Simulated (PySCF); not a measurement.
**RbCl at other levels of theory**

Aim: see what other levels and later steps give for RbCl.

The runs use PySCF 2.14.0; each script names its method and basis.

4 further runs of the same task are left out: 1 for a known fault of the program, 3 that didn't finish.

## 1. Starting geometry

RbCl: 2 atoms, charge 0, spin multiplicity 1.

Bond lengths: Rb1–Cl2 3.241 Å.

## 2. The run that the others are compared with

File input.py:

```python
from pyscf import gto, dft

mol = gto.M(
    atom='Rb 0 0 0; Cl 0 0 3.241',
    basis='sbkjc',
    ecp={'Rb': 'sbkjc', 'Cl': 'sbkjc'},
    charge=0,
    spin=0,
    verbose=4,
)
mf = dft.UKS(mol, xc='m062x')
mf.kernel()
mf.stability(internal=True, external=True)
mf.dip_moment()
print('orbital energies (hartree):', [e[max(0, n-3):n+3].round(4) for e, n in zip(mf.mo_energy, mol.nelec)])
```

The run is started by

```console
$ python input.py
```

What it wrote:

```text
PySCF version 2.14.0

[INPUT] verbose = 4
[INPUT] num. atoms = 2
[INPUT] num. electrons = 8
[INPUT] charge = 0
[INPUT] spin (= nelec alpha-beta = 2S) = 0
[INPUT] symmetry False subgroup None
[INPUT] Mole.unit = angstrom
[INPUT] Symbol           X                Y                Z      unit          X                Y                Z       unit  Magmom
[INPUT]  1 Rb     0.000000000000   0.000000000000   0.000000000000 AA    0.000000000000   0.000000000000   0.000000000000 Bohr   0.0
[INPUT]  2 Cl     0.000000000000   0.000000000000   3.241000000000 AA    0.000000000000   0.000000000000   6.124602369715 Bohr   0.0

nuclear repulsion = 1.14293134107991
number of shells = 8
number of NR pGTOs = 32
number of NR cGTOs = 16
basis = sbkjc
ecp = {'Rb': 'sbkjc', 'Cl': 'sbkjc'}

******** <class 'pyscf.dft.uks.UKS'> ********
method = UKS
initial guess = minao
damping factor = 0
level_shift factor = 0
DIIS = <class 'pyscf.scf.diis.CDIIS'>
diis_start_cycle = 1
diis_space = 8
diis_damp = 0
SCF conv_tol = 1e-09
SCF conv_tol_grad = None
SCF max_cycles = 50
direct_scf = True
direct_scf_tol = 1e-13
number electrons alpha = 4  beta = 4
XC library pyscf.dft.libxc version 7.0.0
    S. Lehtola, C. Steigemann, M. J.T. Oliveira, and M. A.L. Marques.,  SoftwareX 7, 1–5 (2018)
XC functionals = m062x
    Y. Zhao and D. G. Truhlar.,  Theor. Chem. Acc. 120, 215 (2008)
    Y. Zhao and D. G. Truhlar.,  Theor. Chem. Acc. 120, 215 (2008)
radial grids:
    Treutler-Ahlrichs [JCP 102, 346 (1995); DOI:10.1063/1.469408] (M4) radial grids

becke partition: Becke, JCP 88, 2547 (1988); DOI:10.1063/1.454033
pruning grids: <function nwchem_prune>
grids dens level: 3
symmetrized grids: False
atomic radii adjust function: <function treutler_atomic_radii_adjust>
small_rho_cutoff = 0
Set gradient conv threshold to 3.16228e-05
tot grids = 40792
init E= -14.3212173145387
[... the frontier-level lines of each cycle are left out ...]
cycle= 1 E= -15.0992143536608  delta_E= -0.778  |g|= 0.0869  |ddm|= 1.82
cycle= 2 E= -15.1073476709915  delta_E= -0.00813  |g|= 0.0393  |ddm|= 0.229
cycle= 3 E= -15.1086185543602  delta_E= -0.00127  |g|= 0.00996  |ddm|= 0.0723
cycle= 4 E= -15.1087551283373  delta_E= -0.000137  |g|= 0.000774  |ddm|= 0.0232
cycle= 5 E= -15.1087593140229  delta_E= -4.19e-06  |g|= 0.000168  |ddm|= 0.00462
cycle= 6 E= -15.1087594126348  delta_E= -9.86e-08  |g|= 1e-05  |ddm|= 0.000757
cycle= 7 E= -15.1087594130549  delta_E= -4.2e-10  |g|= 1.25e-06  |ddm|= 5.46e-05
Extra cycle  E= -15.1087594130611  delta_E= -6.19e-12  |g|= 3.47e-07  |ddm|= 6.6e-06
converged SCF energy = -15.1087594130611  <S^2> = 5.3290705e-15  2S+1 = 1
uhf_internal: lowest eigs of H = [0.2388707  0.24187198 0.25191535]
<class 'pyscf.dft.uks.UKS'> wavefunction is stable in the internal stability analysis
uhf_real2complex: lowest eigs of H = [0.11592952 0.11594495 0.1269877 ]
<class 'pyscf.dft.uks.UKS'> wavefunction is stable in the real -> complex stability analysis
uhf_external: lowest eigs of H = [0.11448566 0.11564238 0.11592981]
<class 'pyscf.dft.uks.UKS'> wavefunction is stable in the UHF/UKS -> GHF/GKS stability analysis
Dipole moment(X, Y, Z, Debye): -0.00000, -0.00000, -14.69139
orbital energies (hartree): [array([-0.2304, -0.2203, -0.2203, -0.0454, -0.0021, -0.0021]), array([-0.2304, -0.2203, -0.2203, -0.0454, -0.0021, -0.0021])]
```

It took 5.2 s on 1 thread, shared host.

It gives: E(SCF) = -15.108759 Eh, 7 cycles, μ = 14.69 D, internal stable; real -> complex stable; UHF/UKS -> GHF/GKS stable.

The bond length is a typed value, not an optimised one.

## 3. Population analysis

Edit 1 changes step after the SCF: stability → analyze.

input.py, as its differences from that of step 2:

```diff
@@ -12,3 +12,3 @@
 mf.kernel()
-mf.stability(internal=True, external=True)
+mf.mulliken_pop()
 mf.dip_moment()
```

The run is started by

```console
$ python input.py
```

What it wrote:

```text
[... 51 set-up lines left out, the same as in an earlier log ...]
init E= -14.3212173145387
[... the frontier-level lines of each cycle are left out ...]
cycle= 1 E= -15.0992143536608  delta_E= -0.778  |g|= 0.0869  |ddm|= 1.82
cycle= 2 E= -15.1073476709915  delta_E= -0.00813  |g|= 0.0393  |ddm|= 0.229
cycle= 3 E= -15.1086185543602  delta_E= -0.00127  |g|= 0.00996  |ddm|= 0.0723
cycle= 4 E= -15.1087551283373  delta_E= -0.000137  |g|= 0.000774  |ddm|= 0.0232
cycle= 5 E= -15.1087593140229  delta_E= -4.19e-06  |g|= 0.000168  |ddm|= 0.00462
cycle= 6 E= -15.1087594126348  delta_E= -9.86e-08  |g|= 1e-05  |ddm|= 0.000757
cycle= 7 E= -15.1087594130549  delta_E= -4.2e-10  |g|= 1.25e-06  |ddm|= 5.46e-05
Extra cycle  E= -15.1087594130611  delta_E= -6.19e-12  |g|= 3.47e-07  |ddm|= 6.6e-06
converged SCF energy = -15.1087594130611  <S^2> = 5.3290705e-15  2S+1 = 1
 ** Mulliken pop       alpha | beta **
pop of  0 Rb 5s        0.02694 | 0.02694
pop of  0 Rb 6s       -0.00254 | -0.00254
pop of  0 Rb 5px       0.00960 | 0.00960
pop of  0 Rb 5py       0.00960 | 0.00960
pop of  0 Rb 5pz       0.00880 | 0.00880
pop of  0 Rb 6px       0.00136 | 0.00136
pop of  0 Rb 6py       0.00136 | 0.00136
pop of  0 Rb 6pz       0.00152 | 0.00152
pop of  1 Cl 3s        0.74136 | 0.74136
pop of  1 Cl 4s        0.25157 | 0.25157
pop of  1 Cl 3px       0.62188 | 0.62188
pop of  1 Cl 3py       0.62188 | 0.62188
pop of  1 Cl 3pz       0.60724 | 0.60724
pop of  1 Cl 4px       0.36716 | 0.36716
pop of  1 Cl 4py       0.36716 | 0.36716
pop of  1 Cl 4pz       0.36509 | 0.36509
In total             4.00000 | 4.00000
 ** Mulliken atomic charges   ( Nelec_alpha | Nelec_beta ) **
charge of  0Rb =      0.88670  (     0.05665      0.05665 )
charge of  1Cl =     -0.88670  (     3.94335      3.94335 )
Dipole moment(X, Y, Z, Debye): -0.00000, -0.00000, -14.69139
orbital energies (hartree): [array([-0.2304, -0.2203, -0.2203, -0.0454, -0.0021, -0.0021]), array([-0.2304, -0.2203, -0.2203, -0.0454, -0.0021, -0.0021])]
```

It took 1.5 s on 1 thread, shared host.

Outcome: E(SCF) = -15.108759 Eh (no change), 7 cycles, μ = 14.69 D.

## 4. MP2 (UHF)

Edit 2 changes step after the SCF: stability → mp2; SCF type: UKS → UHF; functional: m062x → none (Hartree–Fock).

input.py, as its differences from that of step 2:

```diff
@@ -1,2 +1,2 @@
-from pyscf import gto, dft
+from pyscf import gto, scf, mp
 
@@ -10,5 +10,5 @@
 )
-mf = dft.UKS(mol, xc='m062x')
+mf = scf.UHF(mol)
 mf.kernel()
-mf.stability(internal=True, external=True)
+mp.MP2(mf).kernel()
 mf.dip_moment()
```

The run is started by

```console
$ python input.py
```

What it wrote:

```text
[... 20 set-up lines left out, the same as in an earlier log ...]
******** <class 'pyscf.scf.uhf.UHF'> ********
method = UHF
[... 14 set-up lines left out, the same as in an earlier log ...]
init E= -14.0049444381216
[... the frontier-level lines of each cycle are left out ...]
cycle= 1 E= -14.8925476662759  delta_E= -0.888  |g|= 0.0939  |ddm|=  1.7
cycle= 2 E= -14.8981934959853  delta_E= -0.00565  |g|= 0.0214  |ddm|= 0.156
cycle= 3 E= -14.8985920351828  delta_E= -0.000399  |g|= 0.00265  |ddm|= 0.035
cycle= 4 E= -14.8986155243383  delta_E= -2.35e-05  |g|= 0.000559  |ddm|= 0.0108
cycle= 5 E= -14.8986170191567  delta_E= -1.49e-06  |g|= 0.000127  |ddm|= 0.0025
cycle= 6 E= -14.8986170722668  delta_E= -5.31e-08  |g|= 1.43e-05  |ddm|= 0.000583
cycle= 7 E= -14.8986170727889  delta_E= -5.22e-10  |g|= 1.46e-06  |ddm|= 5.36e-05
Extra cycle  E= -14.8986170727927  delta_E= -3.74e-12  |g|= 4.02e-07  |ddm|= 5.63e-06
converged SCF energy = -14.8986170727927  <S^2> = 3.5527137e-15  2S+1 = 1

******** <class 'pyscf.mp.ump2.UMP2'> ********
nocc = (np.int64(4), np.int64(4)), nmo = (16, 16)
E(UMP2) = -14.9304768430504  E_corr = -0.0318597702576778
E(SCS-UMP2) = -14.930354213159  E_corr = -0.031737140366302
E_corr(same-spin) = -0.00749375070335933
E_corr(oppo-spin) = -0.0243660195543185
Dipole moment(X, Y, Z, Debye): -0.00000, -0.00000, -14.93071
orbital energies (hartree): [array([-0.3008, -0.2928, -0.2928, -0.0208,  0.02  ,  0.02  ]), array([-0.3008, -0.2928, -0.2928, -0.0208,  0.02  ,  0.02  ])]
```

Run time: 0.69 s. Hardware: 1 thread, shared host.

Result: E(SCF) = -14.898617 Eh, 7 cycles, E(MP2) − E(SCF) = -0.03186 Eh, μ = 14.93 D (of the SCF density).

## 5. SCF alone

Edit 3 changes step after the SCF: stability → none.

input.py, as its differences from that of step 2:

```diff
@@ -12,3 +12,2 @@
 mf.kernel()
-mf.stability(internal=True, external=True)
 mf.dip_moment()
```

The run is started by

```console
$ python input.py
```

What it wrote:

```text
[... 51 set-up lines left out, the same as in an earlier log ...]
init E= -14.3212173145387
[... the frontier-level lines of each cycle are left out ...]
cycle= 1 E= -15.0992143536608  delta_E= -0.778  |g|= 0.0869  |ddm|= 1.82
cycle= 2 E= -15.1073476709915  delta_E= -0.00813  |g|= 0.0393  |ddm|= 0.229
cycle= 3 E= -15.1086185543602  delta_E= -0.00127  |g|= 0.00996  |ddm|= 0.0723
cycle= 4 E= -15.1087551283373  delta_E= -0.000137  |g|= 0.000774  |ddm|= 0.0232
cycle= 5 E= -15.1087593140229  delta_E= -4.19e-06  |g|= 0.000168  |ddm|= 0.00462
cycle= 6 E= -15.1087594126348  delta_E= -9.86e-08  |g|= 1e-05  |ddm|= 0.000757
cycle= 7 E= -15.1087594130549  delta_E= -4.2e-10  |g|= 1.25e-06  |ddm|= 5.46e-05
Extra cycle  E= -15.1087594130611  delta_E= -6.19e-12  |g|= 3.47e-07  |ddm|= 6.6e-06
converged SCF energy = -15.1087594130611  <S^2> = 5.3290705e-15  2S+1 = 1
Dipole moment(X, Y, Z, Debye): -0.00000, -0.00000, -14.69139
orbital energies (hartree): [array([-0.2304, -0.2203, -0.2203, -0.0454, -0.0021, -0.0021]), array([-0.2304, -0.2203, -0.2203, -0.0454, -0.0021, -0.0021])]
```

Run time: 1.4 s. Hardware: 1 thread, shared host.

This run: E(SCF) = -15.108759 Eh (no change), 7 cycles, μ = 14.69 D.

## 6. Slater,

Edit 4 changes functional: m062x → slater,.

input.py, as its differences from that of step 2:

```diff
@@ -10,3 +10,3 @@
 )
-mf = dft.UKS(mol, xc='m062x')
+mf = dft.UKS(mol, xc='slater,')
 mf.kernel()
```

The run is started by

```console
$ python input.py
```

What it wrote:

```text
[... 37 set-up lines left out, the same as in an earlier log ...]
XC functionals = slater,
    P. A. M. Dirac.,  Math. Proc. Cambridge Philos. Soc. 26, 376 (1930)
    F. Bloch.,  Z. Phys. 57, 545 (1929)
[... 11 set-up lines left out, the same as in an earlier log ...]
init E= -13.966210051883
[... the frontier-level lines of each cycle are left out ...]
cycle= 1 E= -14.3057773503591  delta_E= -0.34  |g|= 0.682  |ddm|= 2.23
cycle= 2 E= -14.3284887101791  delta_E= -0.0227  |g|= 0.612  |ddm|= 1.68
cycle= 3 E= -14.667652621108  delta_E= -0.339  |g|= 0.0422  |ddm|= 0.996
cycle= 4 E= -14.6708759098426  delta_E= -0.00322  |g|= 0.0246  |ddm|= 0.179
cycle= 5 E= -14.6714675890211  delta_E= -0.000592  |g|= 0.00205  |ddm|= 0.0381
cycle= 6 E= -14.6714709917716  delta_E= -3.4e-06  |g|= 0.000226  |ddm|= 0.00276
cycle= 7 E= -14.6714710484496  delta_E= -5.67e-08  |g|= 3.14e-06  |ddm|= 0.000409
cycle= 8 E= -14.6714710484666  delta_E= -1.7e-11  |g|= 9.75e-07  |ddm|= 1.05e-05
Extra cycle  E= -14.6714710484638  delta_E= 2.79e-12  |g|= 2e-06  |ddm|= 5.04e-06
converged SCF energy = -14.6714710484638  <S^2> = 2.220446e-15  2S+1 = 1
uhf_internal: lowest eigs of H = [0.08459394 0.09041787 0.10343947]
<class 'pyscf.dft.uks.UKS'> wavefunction is stable in the internal stability analysis

WARN: QR decomposition removed 1 vectors.

uhf_real2complex: lowest eigs of H = [8.16352024e-16 5.17420685e-02 5.78541717e-02]
<class 'pyscf.dft.uks.UKS'> wavefunction is stable in the real -> complex stability analysis
uhf_external: lowest eigs of H = [0.04229682 0.04520815 0.04520822]
<class 'pyscf.dft.uks.UKS'> wavefunction is stable in the UHF/UKS -> GHF/GKS stability analysis
Dipole moment(X, Y, Z, Debye): -0.00000,  0.00000, -13.17517
orbital energies (hartree): [array([-0.1131, -0.1002, -0.1002, -0.0484, -0.0008, -0.0008]), array([-0.1131, -0.1002, -0.1002, -0.0484, -0.0008, -0.0008])]
```

Wall time 1.9 s (1 thread, shared host).

The functional (slater,) was meant as a poor choice, so the numbers below may not describe RbCl as the base run means it. Result: E(SCF) = -14.671471 Eh, 8 cycles, μ = 13.18 D, internal stable; real -> complex stable; UHF/UKS -> GHF/GKS stable.

## 7. TDA

Edit 5 changes step after the SCF: stability → tda; number of roots: none → 4.

input.py, as its differences from that of step 2:

```diff
@@ -1,2 +1,2 @@
-from pyscf import gto, dft
+from pyscf import gto, dft, tdscf
 
@@ -12,3 +12,6 @@
 mf.kernel()
-mf.stability(internal=True, external=True)
+td = tdscf.TDA(mf)
+td.nstates = 4
+td.kernel()
+td.analyze(verbose=3)
 mf.dip_moment()
```

The run is started by

```console
$ python input.py
```

What it wrote:

```text
[... 51 set-up lines left out, the same as in an earlier log ...]
init E= -14.3212173145387
[... the frontier-level lines of each cycle are left out ...]
cycle= 1 E= -15.0992143536608  delta_E= -0.778  |g|= 0.0869  |ddm|= 1.82
cycle= 2 E= -15.1073476709915  delta_E= -0.00813  |g|= 0.0393  |ddm|= 0.229
cycle= 3 E= -15.1086185543602  delta_E= -0.00127  |g|= 0.00996  |ddm|= 0.0723
cycle= 4 E= -15.1087551283373  delta_E= -0.000137  |g|= 0.000774  |ddm|= 0.0232
cycle= 5 E= -15.1087593140229  delta_E= -4.19e-06  |g|= 0.000168  |ddm|= 0.00462
cycle= 6 E= -15.1087594126348  delta_E= -9.86e-08  |g|= 1e-05  |ddm|= 0.000757
cycle= 7 E= -15.1087594130549  delta_E= -4.2e-10  |g|= 1.25e-06  |ddm|= 5.46e-05
Extra cycle  E= -15.1087594130611  delta_E= -6.19e-12  |g|= 3.47e-07  |ddm|= 6.6e-06
converged SCF energy = -15.1087594130611  <S^2> = 5.3290705e-15  2S+1 = 1

******** <class 'pyscf.tdscf.uks.TDA'> for <class 'pyscf.dft.uks.UKS'> ********
nstates = 4
deg_eia_thresh = 1.000e-03
wfnsym = None
conv_tol = 1e-05
eigh lindep = 1e-12
eigh level_shift = 0
eigh max_cycle = 100

Excitation energies (eV)
[3.20412653 3.20412653 3.22455921 3.22455921]

** Excitation energies and oscillator strengths **
Excited State   1:      3.20413 eV    386.95 nm  f=0.0123
Excited State   2:      3.20413 eV    386.95 nm  f=0.0123
Excited State   3:      3.22456 eV    384.50 nm  f=0.0000
Excited State   4:      3.22456 eV    384.50 nm  f=0.0000
Dipole moment(X, Y, Z, Debye): -0.00000, -0.00000, -14.69139
orbital energies (hartree): [array([-0.2304, -0.2203, -0.2203, -0.0454, -0.0021, -0.0021]), array([-0.2304, -0.2203, -0.2203, -0.0454, -0.0021, -0.0021])]
```

Run time: 5.1 s. Hardware: 1 thread, shared host.

This run: E(SCF) = -15.108759 Eh (no change), 7 cycles, μ = 14.69 D, excitations 3.20, 3.20, 3.22, 3.22 eV.

The absorption lines that the run found.

```json
{"excitation energy (eV)": "3.20", "relative intensity": "100"}
```

## 8. M06l

Edit 6 changes functional: m062x → m06l.

input.py, as its differences from that of step 2:

```diff
@@ -10,3 +10,3 @@
 )
-mf = dft.UKS(mol, xc='m062x')
+mf = dft.UKS(mol, xc='m06l')
 mf.kernel()
```

The run is started by

```console
$ python input.py
```

What it wrote:

```text
[... 37 set-up lines left out, the same as in an earlier log ...]
XC functionals = m06l
    Y. Zhao and D. G. Truhlar.,  J. Chem. Phys. 125, 194101 (2006)
    Y. Zhao and D. G. Truhlar.,  J. Chem. Phys. 125, 194101 (2006)
[... 12 set-up lines left out, the same as in an earlier log ...]
init E= -14.4878841609919
[... the frontier-level lines of each cycle are left out ...]
cycle= 1 E= -15.0824082624533  delta_E= -0.595  |g|= 0.223  |ddm|= 1.87
cycle= 2 E= -15.0963290564973  delta_E= -0.0139  |g|= 0.228  |ddm|= 0.723
cycle= 3 E= -15.1392066591374  delta_E= -0.0429  |g|= 0.0242  |ddm|= 0.317
cycle= 4 E= -15.1397006605763  delta_E= -0.000494  |g|= 0.00311  |ddm|= 0.0481
cycle= 5 E= -15.1397084680129  delta_E= -7.81e-06  |g|= 3.56e-05  |ddm|= 0.00476
cycle= 6 E= -15.1397084733172  delta_E= -5.3e-09  |g|= 5.54e-06  |ddm|= 0.000206
cycle= 7 E= -15.1397084733978  delta_E= -8.06e-11  |g|= 1.29e-06  |ddm|= 2.94e-05
Extra cycle  E= -15.1397084733985  delta_E= -6.61e-13  |g|= 1.69e-06  |ddm|= 5.74e-06
converged SCF energy = -15.1397084733985  <S^2> = 8.8817842e-16  2S+1 = 1
uhf_internal: lowest eigs of H = [0.10951775 0.16083333 0.16083719]
<class 'pyscf.dft.uks.UKS'> wavefunction is stable in the internal stability analysis
uhf_real2complex: lowest eigs of H = [4.58093649e-17 8.27570931e-02 8.94004181e-02]
<class 'pyscf.dft.uks.UKS'> wavefunction is stable in the real -> complex stability analysis
uhf_external: lowest eigs of H = [0.08473384 0.08473422 0.08979325]
<class 'pyscf.dft.uks.UKS'> wavefunction is stable in the UHF/UKS -> GHF/GKS stability analysis
Dipole moment(X, Y, Z, Debye):  0.00000, -0.00000, -14.69795
orbital energies (hartree): [array([-0.1441, -0.1329, -0.1329, -0.0502, -0.0014, -0.0014]), array([-0.1441, -0.1329, -0.1329, -0.0502, -0.0014, -0.0014])]
```

Wall time 7.6 s (1 thread, shared host).

This run: E(SCF) = -15.139708 Eh, 7 cycles, μ = 14.70 D, internal stable; real -> complex stable; UHF/UKS -> GHF/GKS stable.

## 9. All runs together

```csv
run,E(SCF) (hartree),from base (eV),cycles,gap (eV),SCF dipole (D),after the SCF
base,-15.108759,0,7,4.76,14.69,stable
population analysis,-15.108759,0.0000,7,4.76,14.69,n/a
MP2 (UHF),-14.898617,not comparable,7,7.40,14.93,MP2 correlation -0.867 eV
SCF alone,-15.108759,0.0000,7,4.76,14.69,n/a
"slater, (poor choice)",-14.671471,not comparable,8,1.41,13.18,stable
TDA,-15.108759,0.0000,7,4.76,14.69,lowest root found 3.20 eV
m06l,-15.139708,not comparable,7,2.25,14.70,stable
```

Wall time on 1 thread, shared host, start-up included: base 5.2 s; population analysis 1.5 s; MP2 (UHF) 0.69 s; SCF alone 1.4 s; slater, (poor choice) 1.9 s; TDA 5.1 s; m06l 7.6 s.

What this shows: The gap between the frontier levels is 2.3 eV with m06l (0 % exact exchange) and 4.8 eV with m062x (54 %): exact exchange opens it. Total energies of different functionals can't be compared with each other; differences within one functional can. Rows marked «poor choice» come from settings spoiled on purpose.
